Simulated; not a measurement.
# HfC: response to strain, part 2 of 2

HfC is deformed so: equal xx and yy strain of -1 %. What stress and forces result, by LAPW, PAW and all-electron datasets made for the crystal?

DFT PBEsol; a database cell (COD). «Crystal datasets» are all-electron PAW datasets made for this crystal. The steps go on from the part before.

## 5. Datasets made for this crystal

input.yaml

```yaml
crystal:
  lattice:
    - [0.0, 2.30175, 2.325]
    - [2.30175, 0.0, 2.325]
    - [2.30175, 2.30175, 0.0]
  atoms:
    - { symbol: Hf, position: [0.5, 0.5, 0.5] }
    - { symbol: C, position: [0.0, 0.0, 0.0] }
kpoints:
  mp_grid: { grid: [15, 15, 15] }
scf:
  occupations: { method: fermi_dirac, width: 0.05 }
hamiltonian:
  xc: pbesol
  pseudopotentials: { kind: all_electron, datasets: crystal }
output:
  forces: true
  stress: true
  eigenvalues: true
  efg: { contact_densities: true }
```

Started as:

```bash
$ dft run input.yaml --threads 1 --pin off --max-ram 3072MiB --backend cpu --events-out ev --progress --plain --runs-dir out
```

Standard output:

```text
hamiltonian.pseudopotentials.datasets: crystal makes datasets for this crystal and solves the spheres of its atoms anew in each pass: cutoff 400.0 eV, the density's 1600.0 eV; for an error of 0.50 meV an atom under PBE, 1.0 meV for the cell; an energy difference from a run of another recipe may be off by several times the error for the cell, under r2SCAN by more, where some 0.1 meV an atom stays at smaller errors; C in spheres of 0.921 Å, 4 of its electrons in bands; Hf in spheres of 1.376 Å, 26 of its electrons in bands
Hf: output.efg is read without spin–orbit coupling, which moves field gradients at and beside such atoms by some per cent and up to a factor of two; PAW files take it under magnetization.noncollinear and magnetization.spin_orbit
Engine: dft
Pseudopotentials: kind: all_electron
Pseudopotential: Hf, paw, valence charge 26, recommended cutoff 400 eV (normal), Koelling and Harmon's equation, gaussian nucleus
Pseudopotential: C, paw, valence charge 4, recommended cutoff 400 eV (normal), Koelling and Harmon's equation, gaussian nucleus
Functional definition: PBEsol
  exchange = pbesol_x
  correlation = pbesol_c
Crystal: 2 atoms, lattice volume = 24.636 Å³
Basis set: ecut = 400 eV, 459 PW (Γ), exchange–correlation on 48×48×48 points (8 copies of the dense FFT grid, shifted against one another)
Bands: 19, of which v1, the nominal top of the filled ones, is band 15 counted from 1 (14 counted from 0)
Symmetry: 16 space group operations
Space group: I4/mmm (ITA 139), of the structure as read, at distance tolerance 2.9e-5 Å
k-points: 288 of 3375
Non-local potential: Hf, projectors of the file, l = 0: 2, l = 1: 2, l = 2: 1, l = 3: 2
Non-local potential: C, projectors of the file, l = 0: 1, l = 1: 1
PAW form: soft (Blöchl's): semilocal exchange-correlation on the pseudo side does not see the compensation charge
PAW one-centre angular grid: Hf, 590 points (default); XC on its mesh's 1825 points in the sphere
PAW one-centre angular grid: C, 110 points (default); XC on its mesh's 1943 points in the sphere
Initial density: superposition of atomic densities (neutral atoms: chi_scale 0, normalization atom)
Initial wavefunctions: pseudopotential atomic-orbital guess
Functional: x = pbesol(κ = 0.804, μ = 0.12345679012345678), c = pbesol(β = 0.046)
iter 1 solved again at ethr=2.64e-2 eV; its pass at ethr=1.00e-1 eV (dr2=7.93e0 eV) is discarded
SCF iter   1: F=—  HF=-411163.203977 eV  |F-HF|=—  |Δ(HF+E_count)|=         —  Δρ=1.44e-1  dr2=7.40e0  ethr=2.64e-2  ⟨swp⟩=2.0  Hψ=25460  notcnv=0
preconditioner: auto → Kerker (q_TF=auto, 2.819 Å⁻¹)  [metal: Δε(μ)=0.025 eV  Ē_g=17.691 eV  σ=0.050 eV  W_gap=0.12  n_scr=14 (ndim 8)  ℏωp=39.6 eV  f_vac=0.000  D(μ)=0.14/eV (n_scr^D=0)]
SCF iter   2: F=—  HF=-411161.775751 eV  |F-HF|=—  |Δ(HF+E_count)|=    1.43e0  Δρ=5.20e-2  dr2=9.99e-1  ethr=2.47e-2  ⟨swp⟩=3.0  Hψ=12023  notcnv=0  defer=1
iter 3 solved again at ethr=1.76e-4 eV; its pass at ethr=3.33e-3 eV (dr2=5.27e-2 eV) is discarded
SCF iter   3: F=—  HF=-411161.518715 eV  |F-HF|=—  |Δ(HF+E_count)|=   2.57e-1  Δρ=1.90e-2  dr2=5.25e-2  ethr=1.76e-4  ⟨swp⟩=2.2  Hψ=24674  notcnv=0  defer=25
SCF iter   4: F=—  HF=-411161.532309 eV  |F-HF|=—  |Δ(HF+E_count)|=   1.36e-2  Δρ=9.00e-3  dr2=9.21e-3  ethr=1.75e-4  ⟨swp⟩=3.1  Hψ=13006  notcnv=0
SCF iter   5: F=—  HF=-411161.536408 eV  |F-HF|=—  |Δ(HF+E_count)|=   4.10e-3  Δρ=2.42e-3  dr2=7.55e-4  ethr=3.07e-5  ⟨swp⟩=3.0  Hψ=10789  notcnv=0  defer=1
SCF iter   6: F=—  HF=-411161.536538 eV  |F-HF|=—  |Δ(HF+E_count)|=   1.30e-4  Δρ=9.97e-4  dr2=1.63e-4  ethr=2.52e-6  ⟨swp⟩=3.0  Hψ=14658  notcnv=0
SCF iter   7: F=—  HF=-411161.536515 eV  |F-HF|=—  |Δ(HF+E_count)|=   2.24e-5  Δρ=3.47e-4  dr2=2.62e-5  ethr=5.45e-7  ⟨swp⟩=2.0  Hψ=11367  notcnv=0  defer=1
SCF iter   8: F=—  HF=-411161.536450 eV  |F-HF|=—  |Δ(HF+E_count)|=   6.53e-5  Δρ=7.85e-5  dr2=1.52e-6  ethr=8.74e-8  ⟨swp⟩=3.0  Hψ=11678  notcnv=0
SCF iter   9: F=—  HF=-411161.536450 eV  |F-HF|=—  |Δ(HF+E_count)|=   1.56e-7  Δρ=1.92e-5  dr2=9.69e-8  ethr=5.05e-9  ⟨swp⟩=2.8  Hψ=10253  notcnv=0
SCF iter  10: F=-411161.536450 eV  HF=-411161.536450 eV  |F-HF|=2.79e-9  |Δ(HF+E_count)|=   1.59e-8  Δρ=4.62e-6  dr2=6.00e-9  ethr=3.23e-10  ⟨swp⟩=3.0  Hψ=10917  notcnv=0
SCF 1 converged in 10 iterations: F = -411161.536451 eV  dr2 = 6.00e-9
  Residual-converged pass: ⟨swp⟩=2.9  Hψ=10152  notcnv=0  max |occ|·‖R‖ = 5.3e-6 eV (tolerance 5.3e-6 eV)  dr2=6.28e-9  dr2_onsite=3.61e-9  max |Δocc| = 6.9e-10
SCF converged after 10 iterations
Free energy (F): -411161.536451 eV
Harris-Foulkes:  -411161.536451 eV  (|F-HF|=2.79e-9)
Internal energy: -411161.533450 eV  (E = F + TS)
E sigma→0 (E₀):  -411161.534950 eV
Entropy (-TS):   -0.003001 eV (-1.501 meV/atom)
Past the cutoff: the bands carry plane waves up to 1.75 times it, of which those up to 1.5 times it add -0.000376 eV an atom, each by itself; the spheres take 0.000231 eV an atom off the energy for waves past 1.75 times it
By the cutoff:   a pressure is off by up to 0.008 GPa (1.2 times the spheres' own share and the shells' term, over an atom's volume, and 0.004 GPa: a bound that held against runs at twice the plane waves)
Past the cutoffs: a stress includes 0.0010 GPa for waves and charges beyond them, in addition to the slope of what the spheres take
In the spheres:  the bands' charges fall short by 9.5e-7 e at most (sound up to 1e-3)
Fermi energy:    20.761421 eV
--- Per-component energies (eV) ---
  The terms above E_closure are by the made datasets' own strengths, without shells solved beside the bands.
--- Forces (eV/Å), atoms counted from 1 ---
  atom   1  Hf     0.00000000     0.00000000     0.00000000
  atom   2  C     -0.00000000    -0.00000000    -0.00000000
  max |Σ_I F_I| component: 2.37e-29 eV/Å
--- Stress (GPa, compression-positive) ---
       -0.472522       0.000000       0.000000
        0.000000      -0.472522       0.000000
        0.000000       0.000000      -4.518382
  P = ⅓ Tr σ = -1.8211 GPa (-18.211 kbar)
--- PAW observables at the nuclei: V_zz in 10²¹ V/m², potentials from the cell's mean, atoms counted from 1 ---
  atom   1  Hf V_zz =    +3.753003   η = 0.0000   by run symmetry: allowed
            electrostatic potential = -14182.480430 V   contact ρ = 7515523.347726 e/Å³
  atom   2  C  V_zz =    +0.120243   η = 0.0000   by run symmetry: allowed
            electrostatic potential = -426.901497 V   contact ρ = 862.191505 e/Å³
--- Band table (eV; the first three rows and the last of 288) ---
  k-point 0: bands = ["-40.2076", "-8.6669", "-8.6571", "-8.6571", "8.3704", "9.8182", "9.8211", "9.8255", "9.8255", "9.9126", "9.9138", "9.9138", "21.8339", "21.8884", "21.8884", "22.0230", "22.1336"]
  k-point 1: bands = ["-40.2056", "-8.6952", "-8.6665", "-8.6601", "8.4839", "9.8199", "9.8236", "9.8279", "9.8283", "9.9103", "9.9111", "9.9136", "20.9832", "21.2271", "21.2820", "22.3349", "22.3874"]
  k-point 2: bands = ["-40.2001", "-8.7902", "-8.6769", "-8.6685", "8.8091", "9.8246", "9.8325", "9.8363", "9.8383", "9.9033", "9.9035", "9.9139", "19.8286", "20.3388", "20.3899", "22.7195", "22.7603"]
  k-point 287: bands = ["-40.1489", "-9.3020", "-8.9176", "-8.8972", "9.8525", "9.8554", "9.8569", "9.8671", "9.8806", "9.8837", "9.8850", "10.3575", "18.0898", "18.7341", "20.5867", "20.8772", "26.4613"]
```

Wall time 36 s (1 thread of Arm Neoverse V1, shared host); peak memory 0.85 GiB.

Read from it: pressure -1.82 GPa; no gap; Vzz Hf1 3.75 (η = 0.00), C2 0.12 (η = 0.00) (10²¹ V/m²).

## 6. Side by side

Stress (GPa, compression positive):

| method | xx | yy | zz | yz | xz | xy |
| --- | --- | --- | --- | --- | --- | --- |
| LAPW | -0.47 | -0.47 | -4.52 | 0.00 | 0.00 | 0.00 |
| PAW | -0.51 | -0.51 | -4.57 | 0.00 | 0.00 | 0.00 |
| crystal datasets | -0.47 | -0.47 | -4.52 | 0.00 | 0.00 | 0.00 |

| method | pressure (GPa) | Vzz Hf1 (10²¹ V/m²) | Vzz C2 (10²¹ V/m²) | SCF cycles, all passes |
| --- | --- | --- | --- | --- |
| LAPW | -1.82 | – | – | 10 |
| PAW | -1.87 | 3.75 | 0.12 | 7 |
| crystal datasets | -1.82 | 3.75 | 0.12 | 10 |

## 7. Summary of results

The summary covers parts 1 to 2.

```
                                 quantity                                              value
                                 pressure  LAPW -1.82, PAW -1.87, crystal datasets -1.82 GPa
largest shear or deviatoric stress (LAPW)                                           2.70 GPa
```

In words: The largest part of the stress beyond the pressure is 2.70 GPa in size, in the zz component; the atoms are carried along and not relaxed. No run of the undeformed cell stands beside it, so the pressure holds what the given cell had before the change. PAW: stress within 0.05 GPa of LAPW. Crystal datasets: stress within 0.01 GPa of LAPW. Spin-orbit coupling is left out, though the cell holds Hf; in elements this heavy it can shift bands and gaps by tenths of an eV.
